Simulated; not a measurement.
**TiRu: response to strain**

Aim: deform TiRu (equal xy, yz and zx engineering shear strains of +1 %) and compute stress, forces and field gradients with LAPW, PAW and all-electron datasets made for the crystal.

Method: DFT PBEsol, scalar-relativistic.

## Step 1: Starting point

The structure is cubic, space group Pm-3m (No. 221). The conventional cell has a = 3.067 Å, b = 3.067 Å, c = 3.067 Å, α = 90.00°, β = 90.00°, γ = 90.00°. Ti (site symmetry m-3m) is surrounded by 8 Ru at 2.66 Å. Ru (site symmetry m-3m) has 8 Ti at 2.66 Å as nearest neighbours.

Structure file:

```xyz
2
Lattice="3.0670 0.0000 0.0000 0.0000 3.0670 0.0000 0.0000 0.0000 3.0670" Properties=species:S:1:pos:R:3 pbc="T T T"
Ti    1.5335    1.5335    1.5335
Ru    0.0000    0.0000    0.0000
```

Atoms are numbered in the order of the input: Ti1, Ru2.

## Step 2: After the deformation

Space group Pm-3m before, R-3m after.

## Step 3: Full-potential LAPW

Input file input.yaml:

```yaml
crystal:
  lattice:
    - [3.067, 0.015335, 0.015335]
    - [0.015335, 3.067, 0.015335]
    - [0.015335, 0.015335, 3.067]
  atoms:
    - { symbol: Ti, position: [0.5, 0.5, 0.5] }
    - { symbol: Ru, position: [0.0, 0.0, 0.0] }
kpoints:
  mp_grid: { grid: [12, 12, 12] }
  band_path:
    path:
      - [0.0, 0.0, 0.0]
      - [0.5, 0.5, 0.5]
      - [0.5098274679, 0.4901725321, 0.5]
      - [0.5, -0.4901725321, 0.4901725321]
      - [0.5, 0.0, 0.0]
      - [0.0, 0.0, 0.0]
      - [0.4950862661, -0.4950862661, 0.0]
      - [0.5049137339, 0.0, 0.4950862661]
      - [0.5, 0.0, 0.5]
    npoints: 5
scf:
  occupations: { method: fermi_dirac, width: 0.05 }
hamiltonian:
  xc: pbesol
  pseudopotentials: { kind: all_electron, lapw: { basis_error: 0.0005 } }
output:
  forces: true
  stress: true
  eigenvalues: true
```

Run with:

```bash
$ dft run input.yaml --threads 1 --pin off --max-ram 3072MiB --backend cpu --events-out ev --progress --plain --runs-dir out
```

The program printed (excerpt; [...] marks lines left out):

```text
LAPW: plane waves up to 8.753 Å⁻¹, error target 5.0e-4 eV per atom; small_component_spin mean_spin; Ti in spheres of 1.303 Å, 12 of its electrons in bands, Dirac shells []; Ru in spheres of 1.345 Å, 32 of its electrons in bands, Dirac shells []
[...]
Pseudopotentials: kind: all_electron
Pseudopotential: Ti, LAPW, valence charge 12, Koelling and Harmon's equation, gaussian nucleus
Pseudopotential: Ru, LAPW, valence charge 32, Koelling and Harmon's equation, gaussian nucleus
Functional definition: PBEsol
[...]
Crystal: 2 atoms, lattice volume = 28.848 Å³
Basis set: ecut = 291.92918705828265 eV, 341 PW (Γ), exchange–correlation at level 2
Bands: 27, of which v1, the nominal top of the filled ones, is band 22 counted from 1 (21 counted from 0)
Symmetry: 12 space group operations
Space group: R-3m (ITA 166), of the structure as read, at distance tolerance 3.1e-5 Å
k-points: 189 of 1728
[...]
SCF iter   1: F=—  HF=-146443.417212 eV  |F-HF|=—  |Δ(HF+E_count)|=         —  Δρ=6.79e-2  dr2=1.57e0  ethr=3.56e-3  ⟨swp⟩=2.0  Hψ=31652  notcnv=0
[...]
the basis was enlarged: its passes take 541.7 KiB over the memory plan, 1 of 1 planned eigensolver slots
[...]
SCF iter  11: F=-146442.095180 eV  HF=-146442.095180 eV  |F-HF|=8.18e-9  |Δ(HF+E_count)|=   1.69e-8  Δρ=4.51e-6  dr2=9.18e-9  ethr=4.61e-10  ⟨swp⟩=2.0  Hψ=15333  notcnv=0
[...]
NSCF: frozen V_eff on 41 k-points
SCF converged after 11 iterations
Free energy (F): -146442.095180 eV
[...]
E sigma→0 (E₀):  -146442.093136 eV
Entropy (-TS):   -0.004087 eV (-2.043 meV/atom)
Fermi energy:    20.485067 eV
[...]
--- Forces (eV/Å), atoms counted from 1 ---
  atom   1  Ti    -0.00000000    -0.00000000    -0.00000000
  atom   2  Ru    -0.00000000     0.00000000    -0.00000000
[...]
--- Stress (GPa, compression-positive) ---
       -4.574583      -0.834873      -0.834873
       -0.834873      -4.574583      -0.834873
       -0.834873      -0.834873      -4.574583
  P = ⅓ Tr σ = -4.5746 GPa (-45.746 kbar)
--- Band table (eV; the first three rows and the last of 189) ---
[...]
```

Run time: 68 s. Hardware: 1 thread of Arm Neoverse V2, shared host; peak memory 0.74 GiB.

In short: pressure -4.57 GPa; no gap.

## Step 4: PAW on the default files

Input file input.yaml:

```yaml
crystal:
  lattice:
    - [3.067, 0.015335, 0.015335]
    - [0.015335, 3.067, 0.015335]
    - [0.015335, 0.015335, 3.067]
  atoms:
    - { symbol: Ti, position: [0.5, 0.5, 0.5] }
    - { symbol: Ru, position: [0.0, 0.0, 0.0] }
kpoints:
  mp_grid: { grid: [12, 12, 12] }
scf:
  occupations: { method: fermi_dirac, width: 0.05 }
hamiltonian:
  xc: pbesol
  pseudopotentials: { kind: paw }
output:
  forces: true
  stress: true
  eigenvalues: true
  efg: { contact_densities: true }
```

Run with:

```bash
$ dft run input.yaml --threads 1 --pin off --max-ram 3072MiB --backend cpu --events-out ev --progress --plain --runs-dir out
```

The program printed (excerpt; [...] marks lines left out):

```text
Ru: output.efg is read without spin–orbit coupling, which moves field gradients at and beside such atoms by some per cent and up to a factor of two; PAW files take it under magnetization.noncollinear and magnetization.spin_orbit
[...]
Pseudopotentials: kind: paw
Pseudopotential: Ti, paw, valence charge 12, recommended cutoff 420 eV (normal)
Pseudopotential: Ru, paw, valence charge 16, recommended cutoff 420 eV (normal)
[... 1 set-up line as earlier in the session ...]
[...]
Crystal: 2 atoms, lattice volume = 28.848 Å³
Basis set: ecut = 420 eV, 587 PW (Γ), exchange–correlation on 48×48×48 points (8 copies of the dense FFT grid, shifted against one another)
Bands: 18, of which v1, the nominal top of the filled ones, is band 14 counted from 1 (13 counted from 0)
[... 2 set-up lines as earlier in the session ...]
k-points: 189 of 1728
[...]
  atom   1  Ti     0.00000000     0.00000000     0.00000000
  atom   2  Ru    -0.00000000    -0.00000000    -0.00000000
[...]
--- Stress (GPa, compression-positive) ---
       -4.541008      -0.835551      -0.835551
       -0.835551      -4.541008      -0.835551
       -0.835551      -0.835551      -4.541008
  P = ⅓ Tr σ = -4.5410 GPa (-45.410 kbar)
--- PAW observables at the nuclei: V_zz in 10²¹ V/m², potentials from the cell's mean, atoms counted from 1 ---
  atom   1  Ti V_zz =    +0.094540   η = 0.0000   by run symmetry: allowed
            electrostatic potential = -2537.617222 V   contact ρ = 56646.476695 e/Å³
  atom   2  Ru V_zz =    -0.732436   η = 0.0000   by run symmetry: allowed
            electrostatic potential = -6800.378892 V   contact ρ = 718382.470225 e/Å³
--- Band table (eV; the first three rows and the last of 189) ---
  k-point 0: bands = ["-53.4433", "-37.7224", "-23.4201", "-23.4201", "-23.4010", "-13.9590", "-13.9590", "-13.9568", "11.9196", "14.1966", "14.1966", "17.6113", "17.6113", "17.7855", "20.6802", "20.6802", "22.3126", "22.4797"]
[...]
```

Run time: 8.1 s. Hardware: 1 thread of Arm Neoverse V2, shared host; peak memory 0.43 GiB.

This run gives: pressure -4.54 GPa; no gap; Vzz Ti1 0.09 (η = 0.00), Ru2 -0.73 (η = 0.00) (10²¹ V/m²).

## Step 5: Datasets made for this crystal

input.yaml: that of step 4 with these lines changed.

```diff
@@ -14,3 +14,3 @@
   xc: pbesol
-  pseudopotentials: { kind: paw }
+  pseudopotentials: { kind: all_electron, datasets: crystal }
 output:
```

Run with:

```bash
$ dft run input.yaml --threads 1 --pin off --max-ram 3072MiB --backend cpu --events-out ev --progress --plain --runs-dir out
```

The program printed (excerpt; [...] marks lines left out):

```text
[...]
band count auto-derived: 13 (N_el = 12.0; filled up to band 6; 10 by the electrons, moments and atoms)
Ru: output.efg is read without spin–orbit coupling, which moves field gradients at and beside such atoms by some per cent and up to a factor of two; PAW files take it under magnetization.noncollinear and magnetization.spin_orbit
[...]
[... 1 set-up line as earlier in the session ...]
Pseudopotential: Ti, paw, valence charge 12, recommended cutoff 320 eV (normal), Koelling and Harmon's equation, gaussian nucleus
Pseudopotential: Ru, paw, valence charge 16, recommended cutoff 320 eV (normal), Koelling and Harmon's equation, gaussian nucleus
[... 1 set-up line as earlier in the session ...]
[...]
Crystal: 2 atoms, lattice volume = 28.848 Å³
Basis set: ecut = 320 eV, 377 PW (Γ), exchange–correlation on 36×36×36 points (8 copies of the dense FFT grid, shifted against one another)
[...]
  atom   1  Ti    -0.00000000     0.00000000    -0.00000000
  atom   2  Ru    -0.00000000    -0.00000000     0.00000000
[...]
--- Stress (GPa, compression-positive) ---
       -4.571021      -0.835063      -0.835063
       -0.835063      -4.571021      -0.835063
       -0.835063      -0.835063      -4.571021
  P = ⅓ Tr σ = -4.5710 GPa (-45.710 kbar)
  It holds what live shells' own plane waves past their cutoff add
--- PAW observables at the nuclei: V_zz in 10²¹ V/m², potentials from the cell's mean, atoms counted from 1 ---
  atom   1  Ti V_zz =    +0.102501   η = 0.0000   by run symmetry: allowed
            electrostatic potential = -2536.113289 V   contact ρ = 56693.422321 e/Å³
  atom   2  Ru V_zz =    -0.737288   η = 0.0000   by run symmetry: allowed
            electrostatic potential = -6798.694803 V   contact ρ = 718410.955654 e/Å³
--- Band table (eV; the first three rows and the last of 189) ---
  k-point 0: bands = ["13.2243", "15.5019", "15.5019", "18.9180", "18.9180", "19.0921", "21.9880", "21.9880", "23.6191", "23.7863", "23.7863"]
[...]
```

Wall time 17 s (1 thread of Arm Neoverse V2, shared host); peak memory 0.6 GiB.

This run gives: pressure -4.57 GPa; no gap; Vzz Ti1 0.10 (η = 0.00), Ru2 -0.74 (η = 0.00) (10²¹ V/m²).

## Step 6: Stress and forces compared

Stress (GPa, compression positive):

```
          method     xx     yy     zz     yz     xz     xy
            LAPW  -4.57  -4.57  -4.57  -0.83  -0.83  -0.83
             PAW  -4.54  -4.54  -4.54  -0.84  -0.84  -0.84
crystal datasets  -4.57  -4.57  -4.57  -0.84  -0.84  -0.84
```

```
          method  pressure (GPa)  Vzz Ti1 (10²¹ V/m²)  Vzz Ru2 (10²¹ V/m²)  SCF cycles, all passes
            LAPW           -4.57                    –                    –                      11
             PAW           -4.54                 0.09                -0.73                       6
crystal datasets           -4.57                 0.10                -0.74                      11
```

## Step 7: Summary of results

```
                                 quantity                                              value
                                 pressure  LAPW -4.57, PAW -4.54, crystal datasets -4.57 GPa
largest shear or deviatoric stress (LAPW)                                           0.83 GPa
```

What this shows: The largest part of the stress beyond the pressure is 0.83 GPa in size; the atoms are carried along and not relaxed. No run of the undeformed cell stands beside it, so the pressure holds what the given cell had before the change. PAW: stress within 0.03 GPa of LAPW. Crystal datasets: stress within 0.01 GPa of LAPW.
